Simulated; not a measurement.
# Te2Mo: other elements on the same sites, part 3 of 3

Aim: put other elements on the sites of Te2Mo (Te → Sb), relax each crystal within the symmetry of the start, and see how size, gap and stability follow.

DFT r2SCAN, scalar-relativistic, plane waves, PAW. The steps go on from the part before.

## Step 5: Relaxing cell and atoms (Sb2Mo)

Contents of input.yaml:

```yaml
crystal:
  lattice:
    - [6.7249872864, 0.0, 0.0576287282]
    - [0.0, 3.246648045, 0.0]
    - [0.2379145576, 0.0, 36.2422817525]
  atoms:
    - { symbol: Sb, position: [0.0298450006, 0.75, 0.4374107193] }
    - { symbol: Sb, position: [0.9701549994, 0.25, 0.5625892807] }
    - { symbol: Sb, position: [0.5745573031, 0.25, 0.4673303628] }
    - { symbol: Sb, position: [0.4254426969, 0.75, 0.5326696372] }
    - { symbol: Mo, position: [0.8386010474, 0.75, 0.5067642853] }
    - { symbol: Mo, position: [0.1613989526, 0.25, 0.4932357147] }
basis:
  ecutwfc: 500
kpoints:
  mp_grid: { grid: [6, 12, 1] }
hamiltonian:
  xc: r2scan
scf:
  occupations: { method: gaussian, width: 0.1 }
output:
  forces: true
  stress: true
  eigenvalues: true
relax:
  adjacent_minimum: "off"
  f_tol: 0.01
  max_steps: 60
  cell: { stress_tol: 0.1 }
```

Run with:

```console
$ dft run input.yaml --threads 1 --pin off --max-ram 2560MiB --backend cpu --events-out ev --progress --plain --runs-dir out
```

What it wrote:

```text
Warning: RAYON_NUM_THREADS=1 ignored (pool sized by the plan → 1); use --threads N
Engine: dft, x86_64-unknown-linux-gnu
Pseudopotentials: kind: paw
Pseudopotential: Sb, paw, valence charge 15, recommended cutoff 500 eV (meta_gga), Sb.paw
Pseudopotential: Mo, paw, valence charge 14, recommended cutoff 500 eV (meta_gga), Mo.paw
Functional definition: r2SCAN
  parameter k0 = 0.174
  parameter k1 = 0.065
  parameter a1 = 4.9479
  exchange = r2scan_x(k0 = k0, k1 = k1, a1 = a1)
  correlation = r2scan_c
Crystal: 6 atoms, lattice volume = 791.257 Å³
Basis set: ecut = 500 eV, 20043 PW (Γ), exchange–correlation on 200×96×1080 points (64 copies of the dense FFT grid, shifted against one another)
Bands: 53, of which v1, the nominal top of the filled ones, is band 44 counted from 1 (43 counted from 0)
Symmetry: 4 space group operations
Space group: P21/m (ITA 11), of the structure as read, at distance tolerance 9.2e-5 Å
k-points: 28 of 72
Non-local potential: Sb, projectors of the file, l = 0: 2, l = 1: 2, l = 2: 2, l = 3: 2
Non-local potential: Mo, projectors of the file, l = 0: 3, l = 1: 2, l = 2: 2, l = 3: 1
PAW form: soft (Blöchl's): semilocal exchange-correlation on the pseudo side does not see the compensation charge
PAW frozen core: Sb, regenerated for the run's functional (the file was generated under x = pbe(κ = 0.804, μ = 0.2195149727645171), c = pbe(β = 0.06672455060314922))
PAW frozen core: Mo, regenerated for the run's functional (the file was generated under x = pbe(κ = 0.804, μ = 0.2195149727645171), c = pbe(β = 0.06672455060314922))
PAW one-centre angular grid: Sb, 590 points (default); XC on 160 Gauss nodes
PAW one-centre angular grid: Mo, 590 points (default); XC on 160 Gauss nodes
Initial density: superposition of atomic densities (neutral atoms: chi_scale 0, normalization atom), corrected by the library's trained network
Initial wavefunctions: pseudopotential atomic-orbital guess
Functional: x = r2scan, c = r2scan; τ floored in thin density (d = 2e-4 eV/Å³)
SCF iter   1: F=—  HF=-35930.519822 eV  |F-HF|=—  |Δ(HF+E_count)|=         —  Δρ=4.97e-3  dr2=5.07e-1  dr2_τ=5.27e-2  ethr=1.77e-3  ⟨swp⟩=10.6  Hψ=6615  notcnv=0
preconditioner: auto → LDOS  [metal: Δε(μ)=0.102 eV  Ē_g=6.594 eV  σ=0.100 eV  W_gap=0.45  n_scr=64 (ndim 8)  ℏωp=7.5 eV  f_vac=0.781  D(μ)=2.40/eV (n_scr^D=8)  β→1.0]
SCF iter   2: F=—  HF=-35930.609185 eV  |F-HF|=—  |Δ(HF+E_count)|=   8.94e-2  Δρ=5.40e-3  dr2=8.82e-1  dr2_τ=6.35e-2  ethr=5.76e-4  ⟨swp⟩=3.4  Hψ=3303  notcnv=0  defer=55
SCF iter   3: F=—  HF=-35930.515680 eV  |F-HF|=—  |Δ(HF+E_count)|=   9.35e-2  Δρ=6.22e-4  dr2=2.04e-3  dr2_τ=2.06e-4  ethr=5.76e-4  ⟨swp⟩=2.4  Hψ=1942  notcnv=0  defer=55
SCF iter   4: F=—  HF=-35930.517494 eV  |F-HF|=—  |Δ(HF+E_count)|=   1.81e-3  Δρ=2.04e-4  dr2=6.65e-4  dr2_τ=3.54e-5  ethr=2.31e-6  ⟨swp⟩=3.0  Hψ=3044  notcnv=0  defer=55
SCF iter   5: F=—  HF=-35930.517396 eV  |F-HF|=—  |Δ(HF+E_count)|=   9.78e-5  Δρ=6.25e-5  dr2=3.58e-5  dr2_τ=3.51e-6  ethr=7.56e-7  ⟨swp⟩=2.0  Hψ=2153  notcnv=0  defer=55
SCF iter   6: F=—  HF=-35930.517285 eV  |F-HF|=—  |Δ(HF+E_count)|=   1.10e-4  Δρ=1.71e-5  dr2=2.40e-6  dr2_τ=2.10e-7  ethr=4.07e-8  ⟨swp⟩=2.9  Hψ=2698  notcnv=0  defer=55
SCF iter   7: F=—  HF=-35930.517288 eV  |F-HF|=—  |Δ(HF+E_count)|=   2.18e-6  Δρ=5.26e-6  dr2=1.95e-7  dr2_τ=1.58e-8  ethr=2.73e-9  ⟨swp⟩=3.0  Hψ=2753  notcnv=0  defer=55
SCF iter   8: F=-35930.517288 eV  HF=-35930.517288 eV  |F-HF|=1.48e-8  |Δ(HF+E_count)|=   4.10e-7  Δρ=1.40e-6  dr2=1.90e-8  dr2_τ=1.39e-9  ethr=1.14e-10  ⟨swp⟩=18.3  Hψ=7829  notcnv=0
SCF 1 converged in 8 iterations: F = -35930.517288 eV  dr2 = 1.90e-8
relax step   1: F+E_penalty+E_count = -35930.51728799 eV  Δ(F+E_penalty+E_count) = +0.000e0 eV  max|allowed force component| = 8.546e-2 eV/Å  Δτ_max = 0.0000 Å  P = +0.012 GPa  Ω = 791.257 Å³  (8 SCF iters, dr2 threshold 1.00e-7 eV, accepted)
Crystal: 6 atoms, lattice volume = 788.896 Å³
Basis set: ecut = 500 eV, 19975 PW (Γ), exchange–correlation on 200×96×1080 points (64 copies of the dense FFT grid, shifted against one another)
Initial density: handed on by an earlier stage of this run
Initial wavefunctions: those handed on with the density
iter 1 solved again at ethr=3.44e-6 eV; its pass at ethr=3.10e-3 eV (dr2=3.03e-3 eV) is discarded
SCF iter   1: F=—  HF=-35930.462437 eV  |F-HF|=—  |Δ(HF+E_count)|=         —  Δρ=7.25e-4  dr2=3.23e-3  dr2_τ=7.86e-2  ethr=3.44e-6  ⟨swp⟩=3.0  Hψ=7302  notcnv=0
preconditioner: auto → LDOS  [metal: Δε(μ)=0.018 eV  Ē_g=6.541 eV  σ=0.100 eV  W_gap=0.10  n_scr=64 (ndim 8)  ℏωp=7.5 eV  f_vac=0.779  D(μ)=2.95/eV (n_scr^D=8)  β→1.0]
SCF iter   2: F=—  HF=-35930.514523 eV  |F-HF|=—  |Δ(HF+E_count)|=   5.21e-2  Δρ=5.47e-4  dr2=3.53e-3  dr2_τ=2.10e-4  ethr=3.44e-6  ⟨swp⟩=3.0  Hψ=3331  notcnv=0
SCF iter   3: F=—  HF=-35930.513883 eV  |F-HF|=—  |Δ(HF+E_count)|=   6.40e-4  Δρ=1.85e-4  dr2=1.86e-4  dr2_τ=1.63e-5  ethr=3.44e-6  ⟨swp⟩=2.0  Hψ=2504  notcnv=0
SCF iter   4: F=—  HF=-35930.513812 eV  |F-HF|=—  |Δ(HF+E_count)|=   7.17e-5  Δρ=5.76e-5  dr2=6.80e-5  dr2_τ=3.57e-6  ethr=2.11e-7  ⟨swp⟩=2.5  Hψ=2686  notcnv=0
SCF iter   5: F=—  HF=-35930.513807 eV  |F-HF|=—  |Δ(HF+E_count)|=   4.20e-6  Δρ=2.72e-5  dr2=7.89e-6  dr2_τ=3.56e-7  ethr=7.73e-8  ⟨swp⟩=2.7  Hψ=2862  notcnv=0
SCF iter   6: F=-35930.513806 eV  HF=-35930.513806 eV  |F-HF|=1.04e-7  |Δ(HF+E_count)|=   1.05e-6  Δρ=8.19e-6  dr2=4.38e-7  dr2_τ=2.59e-8  ethr=5.19e-10  ⟨swp⟩=10.6  Hψ=8321  notcnv=0
SCF 2 converged in 6 iterations: F = -35930.513806 eV  dr2 = 4.38e-7
relax step   2: F+E_penalty+E_count = -35930.51380646 eV  Δ(F+E_penalty+E_count) = +3.482e-3 eV  max|allowed force component| = 1.856e-1 eV/Å  Δτ_max = 0.0312 Å  P = -0.067 GPa  Ω = 788.896 Å³  energy of the carried Pulay correction = +6.805e-5 eV  (6 SCF iters, dr2 threshold 4.57e-7 eV, rejected (line search))
Crystal: 6 atoms, lattice volume = 789.327 Å³
Basis set: ecut = 500 eV, 19995 PW (Γ), exchange–correlation on 200×96×1080 points (64 copies of the dense FFT grid, shifted against one another)
iter 1 solved again at ethr=1.35e-6 eV; its pass at ethr=3.10e-3 eV (dr2=1.19e-3 eV) is discarded
SCF iter   1: F=—  HF=-35930.497118 eV  |F-HF|=—  |Δ(HF+E_count)|=         —  Δρ=4.57e-4  dr2=1.15e-3  dr2_τ=3.10e-2  ethr=1.35e-6  ⟨swp⟩=3.0  Hψ=6528  notcnv=0
preconditioner: auto → LDOS  [metal: Δε(μ)=0.106 eV  Ē_g=6.555 eV  σ=0.100 eV  W_gap=0.45  n_scr=64 (ndim 8)  ℏωp=7.5 eV  f_vac=0.779  D(μ)=2.59/eV (n_scr^D=8)  β→1.0]
SCF iter   2: F=—  HF=-35930.519037 eV  |F-HF|=—  |Δ(HF+E_count)|=   2.19e-2  Δρ=3.24e-4  dr2=1.06e-3  dr2_τ=6.39e-5  ethr=1.31e-6  ⟨swp⟩=3.0  Hψ=3170  notcnv=0
SCF iter   3: F=—  HF=-35930.518824 eV  |F-HF|=—  |Δ(HF+E_count)|=   2.13e-4  Δρ=1.13e-4  dr2=9.28e-5  dr2_τ=7.97e-6  ethr=1.20e-6  ⟨swp⟩=2.0  Hψ=2494  notcnv=0
SCF iter   4: F=—  HF=-35930.518845 eV  |F-HF|=—  |Δ(HF+E_count)|=   2.07e-5  Δρ=3.38e-5  dr2=2.16e-5  dr2_τ=1.55e-6  ethr=1.05e-7  ⟨swp⟩=2.4  Hψ=2685  notcnv=0
SCF iter   5: F=—  HF=-35930.518848 eV  |F-HF|=—  |Δ(HF+E_count)|=   2.52e-6  Δρ=1.55e-5  dr2=2.72e-6  dr2_τ=1.73e-7  ethr=2.46e-8  ⟨swp⟩=3.0  Hψ=2835  notcnv=0
SCF iter   6: F=—  HF=-35930.518713 eV  |F-HF|=—  |Δ(HF+E_count)|=   1.34e-4  Δρ=5.11e-6  dr2=1.37e-7  dr2_τ=7.49e-9  ethr=3.09e-9  ⟨swp⟩=2.0  Hψ=2494  notcnv=0
SCF iter   7: F=—  HF=-35930.518713 eV  |F-HF|=—  |Δ(HF+E_count)|=   8.07e-8  Δρ=1.67e-6  dr2=5.16e-8  dr2_τ=8.53e-10  ethr=1.56e-10  ⟨swp⟩=2.1  Hψ=2711  notcnv=0
SCF iter   8: F=—  HF=-35930.518713 eV  |F-HF|=—  |Δ(HF+E_count)|=   1.25e-8  Δρ=5.50e-7  dr2=3.88e-9  dr2_τ=2.04e-10  ethr=5.87e-11  ⟨swp⟩=2.1  Hψ=1945  notcnv=0
SCF iter   9: F=—  HF=-35930.518713 eV  |F-HF|=—  |Δ(HF+E_count)|=   1.19e-9  Δρ=1.28e-7  dr2=3.19e-10  dr2_τ=1.95e-11  ethr=4.41e-12  ⟨swp⟩=2.2  Hψ=2699  notcnv=0
SCF iter  10: F=-35930.518713 eV  HF=-35930.518713 eV  |F-HF|=3.42e-10  |Δ(HF+E_count)|=  2.26e-10  Δρ=4.32e-8  dr2=2.55e-11  dr2_τ=1.91e-12  ethr=1.00e-12  ⟨swp⟩=9.6  Hψ=5994  notcnv=0
SCF 3 converged in 10 iterations: F = -35930.518713 eV  dr2 = 2.55e-11
relax step   3: F+E_penalty+E_count = -35930.51871316 eV  Δ(F+E_penalty+E_count) = -1.425e-3 eV  max|allowed force component| = 2.447e-2 eV/Å  Δτ_max = 0.0111 Å  P = +0.007 GPa  Ω = 789.327 Å³  energy of the carried Pulay correction = +5.561e-5 eV  (10 SCF iters, accepted)
[... 10 lines left out ...]
relax step   4: F+E_penalty+E_count = -35930.51876271 eV  Δ(F+E_penalty+E_count) = -4.956e-5 eV  max|allowed force component| = 1.399e-2 eV/Å  Δτ_max = 0.0021 Å  P = -0.005 GPa  Ω = 789.638 Å³  energy of the carried Pulay correction = +4.665e-5 eV  (5 SCF iters, dr2 threshold 3.74e-8 eV, accepted)
[... 10 lines left out ...]
relax step   5: F+E_penalty+E_count = -35930.51877994 eV  Δ(F+E_penalty+E_count) = -1.723e-5 eV  max|allowed force component| = 1.857e-3 eV/Å  Δτ_max = 0.0007 Å  P = -0.000 GPa  Ω = 789.558 Å³  energy of the carried Pulay correction = +4.895e-5 eV  (5 SCF iters, dr2 threshold 1.22e-8 eV, accepted)
Initial wavefunctions: pseudopotential atomic-orbital guess (no wavefunctions were taken with the density)
iter 1 solved again at ethr=1.62e-7 eV; its pass at ethr=3.10e-3 eV (dr2=1.43e-4 eV) is discarded
SCF iter   1: F=—  HF=-35930.518861 eV  |F-HF|=—  |Δ(HF+E_count)|=         —  Δρ=1.75e-6  dr2=7.99e-9  dr2_τ=2.24e-8  ethr=1.62e-7  ⟨swp⟩=4.8  Hψ=11346  notcnv=0
eigensolver tolerance schedule: the retry pair's looser diagonalisation over-reported the residual by 17852.07 of it (diagonalisation noise at 14.13 of the residual, at the tolerance the schedule requests for it); recorded, not acted on — ethr = c·dr2/N_el stays at c = 1.0e-1
SCF iter   2: F=—  HF=-35930.518728 eV  |F-HF|=—  |Δ(HF+E_count)|=   1.32e-4  Δρ=7.82e-7  dr2=1.07e-8  dr2_τ=4.77e-10  ethr=9.08e-12  ⟨swp⟩=4.9  Hψ=4589  notcnv=0
SCF iter   3: F=—  HF=-35930.518728 eV  |F-HF|=—  |Δ(HF+E_count)|=   1.44e-9  Δρ=2.60e-7  dr2=6.35e-10  dr2_τ=7.75e-11  ethr=9.08e-12  ⟨swp⟩=2.1  Hψ=2395  notcnv=0
SCF iter   4: F=—  HF=-35930.518728 eV  |F-HF|=—  |Δ(HF+E_count)|=  6.55e-11  Δρ=1.27e-7  dr2=3.98e-10  dr2_τ=1.18e-11  ethr=1.00e-12  ⟨swp⟩=13.1  Hψ=7190  notcnv=0
SCF iter   5: F=-35930.518728 eV  HF=-35930.518728 eV  |F-HF|=2.33e-10  |Δ(HF+E_count)|=  1.24e-10  Δρ=5.82e-8  dr2=6.67e-11  dr2_τ=4.88e-12  ethr=1.00e-12  ⟨swp⟩=4.0  Hψ=5592  notcnv=0
SCF 6 converged in 5 iterations: F = -35930.518728 eV  dr2 = 6.67e-11
relax step   6: F+E_penalty+E_count = -35930.51872848 eV  Δ(F+E_penalty+E_count) = +5.146e-5 eV  max|allowed force component| = 1.855e-3 eV/Å  Δτ_max = 0.0000 Å  P = -0.000 GPa  Ω = 789.558 Å³  stress off target by 2.05e-3 GPa  SCF on the basis re-selected at this cell (its energy is not comparable with the rows above)  (5 SCF iters)
basis re-selected at this cell: Δ(F+E_penalty+E_count) = +5.146e-5 eV, ΔP = -0.000 GPa vs the last step (what re-selecting the basis moved, of the pressure what is left beyond the Pulay correction that the steps carried, after the strain that the cell walked since its last selection, with what the two solves' SCF thresholds leave and, on support functions, any second-order correction that the steps lacked; it is no measure of the basis error at this ecutwfc). This SCF's stress stands 2.05e-3 GPa from its target on what of the cell is left free (relax.cell.stress_tol is 1.00e-1 GPa) and its largest allowed force component is 1.85e-3 eV/Å (relax.f_tol is 1.00e-2 eV/Å): within both
SCF converged after 5 iterations
Free energy (F): -35930.518728 eV
Harris-Foulkes:  -35930.518728 eV  (|F-HF|=2.33e-10)
Internal energy: -35930.505514 eV  (E = F + TS)
E sigma→0 (E₀):  -35930.512121 eV
Entropy (-TS):   -0.013214 eV (-2.202 meV/atom)
Fermi energy:    -1.511355 eV
--- Per-component energies (eV) ---
  E_band       = -2131.513904
  E_kinetic    = 1706.611021
  E_local      = -148663.630895  (includes V_loc(G=0)·N_el)
  E_nonlocal   = 1740.591045
  E_hartree    = 73132.419249
  E_xc         = -864.880977
  E_vxc        = -922.248906  (∫ρ·V_xc dr)
  E_paw        = -24844.594378  (= ΣΔE_a)
  E_vpaw       = -2320.040146  (= ΣTr[D̂ρ^β])
  E_aug_tail   = 0.000004  (compensation charges beyond the density's cutoff)
  E_vtau       = 62.364680  (kinetic-family band-sum trace: ∫τ·v_τ [+ j·A + Jᵃ·Aᵃ] dr)
  E_ewald      = 61861.397676
  E_core_change = 1.581741  (= ΣΔE_core)
  E_smearing   = -0.013214  (= −TS)
  E_closure    = -0.000000  (closes the sum)
  Σ components = -35930.518728   (vs F -35930.518728, Δ=0.00e0)
--- Forces (eV/Å), atoms counted from 1 ---
  atom   1  Sb     0.00045636     0.00000000     0.00012901
  atom   2  Sb    -0.00045636     0.00000000    -0.00012901
  atom   3  Sb     0.00034200     0.00000000     0.00031122
  atom   4  Sb    -0.00034200     0.00000000    -0.00031122
  atom   5  Mo     0.00185494     0.00000000     0.00041551
  atom   6  Mo    -0.00185494     0.00000000    -0.00041551
  max |Σ_I F_I| component: 2.17e-19 eV/Å
--- Stress (GPa, compression-positive) ---
        0.001503       0.000000      -0.000395
        0.000000      -0.002046       0.000000
       -0.000395       0.000000      -0.000224
  P = ⅓ Tr σ = -0.0003 GPa (-0.003 kbar)
--- Band table (eV; the first three rows and the last of 28) ---
  k-point 0: bands = ["-64.2654", "-64.1480", "-37.9191", "-37.6858", "-37.5918", "-37.5585", "-37.3250", "-37.3201", "-31.5010", "-31.4737", "-31.4649", "-31.3539", "-31.3156", "-31.3048", "-31.2944", "-31.2818", "-31.2658", "-31.2298", "-30.7586", "-30.7553", "-30.6794", "-30.6787", "-30.6220", "-30.6189", "-30.6046", "-30.5970", "-30.5870", "-30.5859", "-14.0264", "-11.8015", "-11.6028", "-10.7257", "-6.4947", "-5.9002", "-5.4017", "-4.9249", "-3.9537", "-3.8879", "-3.1348", "-2.8943", "-2.8044", "-2.4162", "-2.2190", "-1.0144", "-0.7781", "0.0239", "0.5925", "0.6497", "1.2137", "1.6576", "1.9281", "2.9445", "3.1752"]
  k-point 1: bands = ["-64.2623", "-64.1489", "-37.9157", "-37.6827", "-37.6169", "-37.5592", "-37.3359", "-37.3129", "-31.4979", "-31.4704", "-31.4606", "-31.3597", "-31.3150", "-31.3005", "-31.2963", "-31.2837", "-31.2650", "-31.2292", "-30.7512", "-30.7480", "-30.6818", "-30.6810", "-30.6241", "-30.6210", "-30.6042", "-30.5969", "-30.5861", "-30.5851", "-13.9177", "-11.7214", "-11.5166", "-10.6337", "-6.3920", "-5.8210", "-5.2929", "-4.8586", "-3.9698", "-3.8821", "-3.4470", "-2.7990", "-2.6925", "-2.5542", "-2.1594", "-1.2742", "-0.5616", "-0.2786", "0.4654", "0.7082", "0.8318", "1.8279", "1.9496", "2.9646", "3.2653"]
  k-point 2: bands = ["-64.2536", "-64.1519", "-37.9076", "-37.6860", "-37.6657", "-37.5618", "-37.3631", "-37.3020", "-31.4954", "-31.4549", "-31.4515", "-31.3707", "-31.3137", "-31.3039", "-31.2891", "-31.2883", "-31.2625", "-31.2275", "-30.7313", "-30.7282", "-30.6881", "-30.6874", "-30.6296", "-30.6267", "-30.6030", "-30.5966", "-30.5832", "-30.5825", "-13.5943", "-11.4857", "-11.2636", "-10.3674", "-6.1162", "-5.6452", "-4.9677", "-4.6918", "-4.0412", "-3.9827", "-3.8985", "-2.8840", "-2.6340", "-2.6205", "-2.2406", "-1.7027", "-0.7497", "-0.7204", "-0.0580", "0.8687", "1.0655", "1.6389", "1.8356", "1.8840", "2.3100"]
  k-point 27: bands = ["-64.1910", "-64.1910", "-37.8966", "-37.8966", "-37.6025", "-37.6025", "-37.3705", "-37.3705", "-31.4857", "-31.4857", "-31.3688", "-31.3688", "-31.3236", "-31.3236", "-31.2840", "-31.2840", "-31.2233", "-31.2233", "-30.7139", "-30.7139", "-30.6594", "-30.6594", "-30.6496", "-30.6496", "-30.5971", "-30.5971", "-30.5616", "-30.5616", "-10.5897", "-10.5897", "-9.6230", "-9.6230", "-6.9702", "-6.9702", "-5.3402", "-5.3402", "-4.0149", "-4.0149", "-3.7807", "-3.7807", "-2.9177", "-2.9177", "-2.6259", "-2.6259", "-1.2464", "-1.2464", "0.5589", "0.5589", "1.0751", "1.0751", "1.4444", "1.4444", "3.0096"]
--- Relaxed structure (5 steps of the walk, 4 accepted, 1 SCFs on fresh bases) ---
  F+E_penalty+E_count = -35930.51872848 eV   max|allowed force component| = 1.855e-3 eV/Å   (the final SCF, on the basis selected at the relaxed cell)
  cell:  # Å, volume = 789.5581 Å³
    - [6.721149877430697, 2.76993982057334e-19, 0.05638125820562271]
    - [1.3378675065732252e-19, 3.2414881315872512, -7.153149981403858e-21]
    - [0.23105323397643307, -7.004660138593813e-20, 36.242597214347896]
  atoms:
    - { symbol: Sb, position: [0.030365030715501368, 0.7499999999999998, 0.43733723132255453] }
    - { symbol: Sb, position: [0.9696349692844987, 0.24999999999999994, 0.5626627686774458] }
    - { symbol: Sb, position: [0.5744157374530676, 0.24999999999999994, 0.46702974855405716] }
    - { symbol: Sb, position: [0.42558426254693243, 0.7499999999999998, 0.5329702514459429] }
    - { symbol: Mo, position: [0.8387576184378448, 0.7499999999999998, 0.5065707713040389] }
    - { symbol: Mo, position: [0.16124238156215523, 0.24999999999999994, 0.49342922869596106] }
```

Wall time 25 min (1 thread of Oxide Virtual Turin-like (Zen 5), shared host); peak memory 2.5 GiB.

The steps of the relaxation:

```
step  energy from step 1 (eV/cell)  largest force component (eV/Å)  pressure (GPa)  volume (Å³)
   1                        0.0000                          0.0855            0.01       791.26
   2                        0.0035                          0.1856           -0.07       788.90
   3                       -0.0014                          0.0245            0.01       789.33
   4                       -0.0015                          0.0140           -0.01       789.64
   5                       -0.0015                          0.0019            0.00       789.56
   6                       -0.0014                          0.0019            0.00       789.56
```

Step 1 is the start. Step 6 repeats the geometry before it on a plane-wave basis chosen anew for that cell, so its energy need not be comparable with the rows above. Step 2 was tried and not accepted.

|  | before | after | change |
| --- | --- | --- | --- |
| a (Å) | 6.725 | 6.721 | -0.1 % |
| b (Å) | 3.247 | 3.241 | -0.2 % |
| c (Å) | 36.243 | 36.243 | 0.0 % |
| β (°) | 89.13 | 89.15 | 0.0 % |
| volume (Å³/atom) | 131.88 | 131.59 | -0.2 % |
| shortest distance (Å) | 2.749 | 2.743 | -0.2 % |
| space group (0.01 Å) | P2_1/m | P2_1/m | same |

Forces and stress were held to the start's 4 operations: a distortion of lower symmetry was not tested.

## Step 6: Side by side

Lengths are those of the vectors of the cell that was run:

| swap | formula | volume (Å³/atom) | a (Å) | b (Å) | c (Å) | gap (eV) | space group | ΔH_f (eV/atom) |
| --- | --- | --- | --- | --- | --- | --- | --- | --- |
| none | Te2Mo | 133.32 | 6.345 | 3.485 | 36.177 | metal | P2_1/m (11) | -0.272 |
| Te → Sb | Sb2Mo | 131.59 | 6.721 | 3.241 | 36.243 | metal | P2_1/m (11) | 0.198 |

Lengths are those of the computed cell. Formation energies count from the elements' standard states in the same functional (gases as molecules), at zero temperature and without zero-point motion.

## Step 7: Results

The summary covers parts 1 to 3.

| quantity | value |
| --- | --- |
| Te → Sb (Sb2Mo) | 131.59 Å³/atom, gap none (metal), ΔH_f +0.20 eV/atom |

**Reading.** Te → Sb changes the volume per atom by -1.3 %. Both are metals at this level. Te2Mo has the lowest formation energy in this structure (-0.27 eV/atom). Sb2Mo lies above the elements, so it would not form from them in this structure. A negative value alone does not show stability: other structures and competing compounds were not computed. The runs treat Sb, Te without spin-orbit coupling. The cell holds empty space of several Å, a single layer or slab in vacuum, so volume, pressure and the long edge depend on that space.
